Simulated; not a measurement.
This script for a single point of Na2InCuBr6, space group Fm-3m with the Python package of the program (0.2.0) holds a mistake.

`scf.py`:
```python
# -*- coding: utf-8 -*-
"""Single point of Na2InCuBr6."""

from pathlib import Path
import json
import warnings

import dft as az
import matplotlib.pyplot as plt
import numpy as np

warnings.simplefilter("ignore", az.DeckWarning)

vectors = np.array([
    [0.0, 5.351886, 5.351886],
    [5.351886, 0.0, 5.351886],
    [5.351886, 5.351886, 0.0],
])
structure = (
    az.Lattice.of(vectors)
    .atom("Na", (0.75, 0.75, 0.75))
    .atom("Na", (0.25, 0.25, 0.25))
    .atom("In", (0.0, 0.0, 0.0))
    .atom("Cu", (0.5, 0.5, 0.5))
    .atom("Br", (0.744836, 0.255164, 0.255164))
    .atom("Br", (0.255164, 0.255164, 0.744836))
    .atom("Br", (0.255164, 0.744836, 0.744836))
    .atom("Br", (0.255164, 0.744836, 0.255164))
    .atom("Br", (0.744836, 0.255164, 0.744836))
    .atom("Br", (0.744836, 0.744836, 0.255164))
)

# settings of the run
calculation = (
    structure.calculation()
    .occupations("Fixed")
    .pseudopotentials("paw")
    .functional("pbe")
    .kpoints(3)
    .density()
    .potential()
    .electron_localization_function()
    .output_files(volumetric_format="npy")
    .density_of_states(energy_step=0.2, nscf_kmesh_spacing=0.16)
    .band_table()
)
with warnings.catch_warnings(record=True) as caught:
    warnings.simplefilter("always")
    result = calculation.run(threads=1)
print("warnings raised:", sorted(w.category.__name__ for w in caught) or "none")
data = result.report

print("%-22s %14.5f eV" % ("F = E - TS", data["free_energy_ev"]))
print("%-22s %14.5f eV" % ("E", data["internal_energy_ev"]))
print("%-22s %14.5f eV" % ("Harris-Foulkes", data["harris_foulkes_ev"]))
print("%-22s %14.5f eV" % ("Fermi level", data["fermi_energy_ev"]))

print(calculation.to_python())

field = sum(channel.density_e_per_ang3 for channel in result.density().channels[:2])
fig, ax = plt.subplots(figsize=(4, 3.4))
shown = ax.imshow(np.log10(np.clip(field[:, :, 0].T, 1e-3, None)), origin="lower", extent=(0, 1, 0, 1))
fig.colorbar(shown, label="log10 density (e/A^3)")
ax.set(xlabel="fraction of grid vector 1", ylabel="fraction of grid vector 2")
fig.savefig("density_plane.png", dpi=100)
print(f"plane through the origin: {field[:, :, 0].min():.4f} to {field[:, :, 0].max():.4f} e/A^3")

folder = Path(result.write_results("fields"))
print("densities in e/A^3, potentials in eV, ELF without unit")
for name in sorted(p.name for p in folder.glob("*.npy")):
    field = np.load(folder / name)
    print(f"{name:16s} {str(field.shape):16s} min {field.min():10.4f}  mean {field.mean():10.4f}  max {field.max():10.4f}")

dos = result.density_of_states()
energy = np.asarray(dos.energies_ev) - dos.fermi_ev
top = min(levels[-1] for levels in data["eigenvalues_ev"]) - dos.fermi_ev  # the computed bands end here
fig, ax = plt.subplots(figsize=(5, 3.2))
for spin, channel in enumerate(dos.channels):
    ax.plot(energy, (-1) ** spin * np.asarray(channel.g_bin_mean_per_ev), lw=1)
ax.axvline(0, color="k", ls=":")
ax.set(xlim=(-6, min(8, top)), xlabel="E - E_F (eV)", ylabel="states/eV", title="Na2InCuBr6")
fig.tight_layout()
fig.savefig("dos.png", dpi=100)
print("states below E_F:", round(float(np.interp(0.0, energy, dos.spin_summed_integrated)), 3))

keep = ["free_energy_ev", "energy_sigma0_ev", "fermi_energy_ev", "n_iterations", "converged", "magnetization_mub", "n_kpoints"]
with open("na2incubr6.json", "w") as handle:
    json.dump({key: data[key] for key in keep}, handle, indent=1)
```

`python scf.py` gives:
```text
warnings raised: ['DeckWarning', 'PlacementWarning', 'RunWarning', 'RunWarning']
F = E - TS               -31903.55766 eV
E                        -31903.55766 eV
Harris-Foulkes           -31903.55766 eV
Fermi level                   3.40001 eV
(
    az.Lattice.of(((0.0, 5.351886, 5.351886), (5.351886, 0.0, 5.351886), (5.351886, 5.351886, 0.0)))
    .atom("Na", (0.75, 0.75, 0.75))
    .atom("Na", (0.25, 0.25, 0.25))
    .atom("In", (0.0, 0.0, 0.0))
    .atom("Cu", (0.5, 0.5, 0.5))
    .atom("Br", (0.744836, 0.255164, 0.255164))
    .atom("Br", (0.255164, 0.255164, 0.744836))
    .atom("Br", (0.255164, 0.744836, 0.744836))
    .atom("Br", (0.255164, 0.744836, 0.255164))
    .atom("Br", (0.744836, 0.255164, 0.744836))
    .atom("Br", (0.744836, 0.744836, 0.255164))
    .calculation()
    .kpoints(3, 3, 3)
    .functional("pbe")
    .pseudopotentials(kind="paw")
    .occupations(method="fixed")
    .density()
    .potential()
    .output_files(volumetric_format="npy")
    .electron_localization_function()
    .density_of_states(energy_step=0.2, nscf_kmesh_spacing=0.16)
    .band_table(publish=True)
)

plane through the origin: 0.0078 to 13.1384 e/A^3
densities in e/A^3, potentials in eV, ELF without unit
elf.npy          (54, 54, 54)     min     0.0000  mean     0.2967  max     0.9301
rho.npy          (54, 54, 54)     min     0.0060  mean     0.3001  max    70.7611
v_es.npy         (54, 54, 54)     min   -89.3199  mean     1.8788  max     8.4869
v_tot.npy        (54, 54, 54)     min  -123.1604  mean    -6.0949  max     5.6181
states below E_F: 91.928
```

No error stopped it. What is wrong with the input all the same?

The fault: fixed occupations, though the bands overlap at this level of theory. The correction:

```diff
--- before
+++ after
@@ -35,3 +35,3 @@
     structure.calculation()
-    .occupations("Fixed")
+    .occupations("fermi_dirac", width=0.05)
     .pseudopotentials("paw")
```

The mended script runs so:

```console
$ python scf.py
warnings raised: ['DeckWarning', 'PlacementWarning']
F = E - TS               -31903.56857 eV
E                        -31903.55730 eV
Harris-Foulkes           -31903.56857 eV
Fermi level                   3.49361 eV
(
    az.Lattice.of(((0.0, 5.351886, 5.351886), (5.351886, 0.0, 5.351886), (5.351886, 5.351886, 0.0)))
    .atom("Na", (0.75, 0.75, 0.75))
    .atom("Na", (0.25, 0.25, 0.25))
    .atom("In", (0.0, 0.0, 0.0))
    .atom("Cu", (0.5, 0.5, 0.5))
    .atom("Br", (0.744836, 0.255164, 0.255164))
    .atom("Br", (0.255164, 0.255164, 0.744836))
    .atom("Br", (0.255164, 0.744836, 0.744836))
    .atom("Br", (0.255164, 0.744836, 0.255164))
    .atom("Br", (0.744836, 0.255164, 0.744836))
    .atom("Br", (0.744836, 0.744836, 0.255164))
    .calculation()
    .kpoints(3, 3, 3)
    .functional("pbe")
    .pseudopotentials(kind="paw")
    .occupations(method="fermi_dirac", width=0.05)
    .density()
    .potential()
    .output_files(volumetric_format="npy")
    .electron_localization_function()
    .density_of_states(energy_step=0.2, nscf_kmesh_spacing=0.16)
    .band_table(publish=True)
)

plane through the origin: 0.0078 to 13.1384 e/A^3
densities in e/A^3, potentials in eV, ELF without unit
elf.npy          (54, 54, 54)     min     0.0000  mean     0.2967  max     0.9301
rho.npy          (54, 54, 54)     min     0.0060  mean     0.3001  max    70.7610
v_es.npy         (54, 54, 54)     min   -89.3200  mean     1.8788  max     8.4869
v_tot.npy        (54, 54, 54)     min  -123.1604  mean    -6.0949  max     5.6179
states below E_F: 91.964
```

File `na2incubr6.json` afterwards:
```json
{
 "free_energy_ev": -31903.568572180302,
 "energy_sigma0_ev": -31903.5629349135,
 "fermi_energy_ev": 3.493612231493753,
 "n_iterations": 8,
 "converged": true,
 "magnetization_mub": 0.0,
 "n_kpoints": 4
}
```

Reading the output:
- Absolute energies stand on the zero of these potentials, so only differences at equal settings mean something. A total without «per atom» is that of the cell as typed.
- Spin is left out of this run.
- Along an axis with an odd division the mesh misses the point at one half; a gap read on a finite mesh is an upper bound on this functional's gap.
- The count of states below the Fermi level is interpolated on the energy grid.
- The zero of the levels is a convention of the potentials, so an absolute Fermi energy is no work function.
- Without a Hubbard U or exact exchange, semilocal functionals often make such 3d compounds metallic or too weakly gapped.
- Grid values close to the nuclei reflect the PAW or pseudopotential construction, not the all-electron fields.
- The structure comes from a database of computed cells and needn't be a stable or known phase.
- The computed bands are complete only to about 6.1 eV above the Fermi level; beyond that the density of states is undercounted.
- It ran for 12 s on 1 thread of Arm Neoverse V2, on a shared host, peak memory 0.66 GiB.

(A comment or docstring line of the script was reworded after the run, the code is as it ran.)
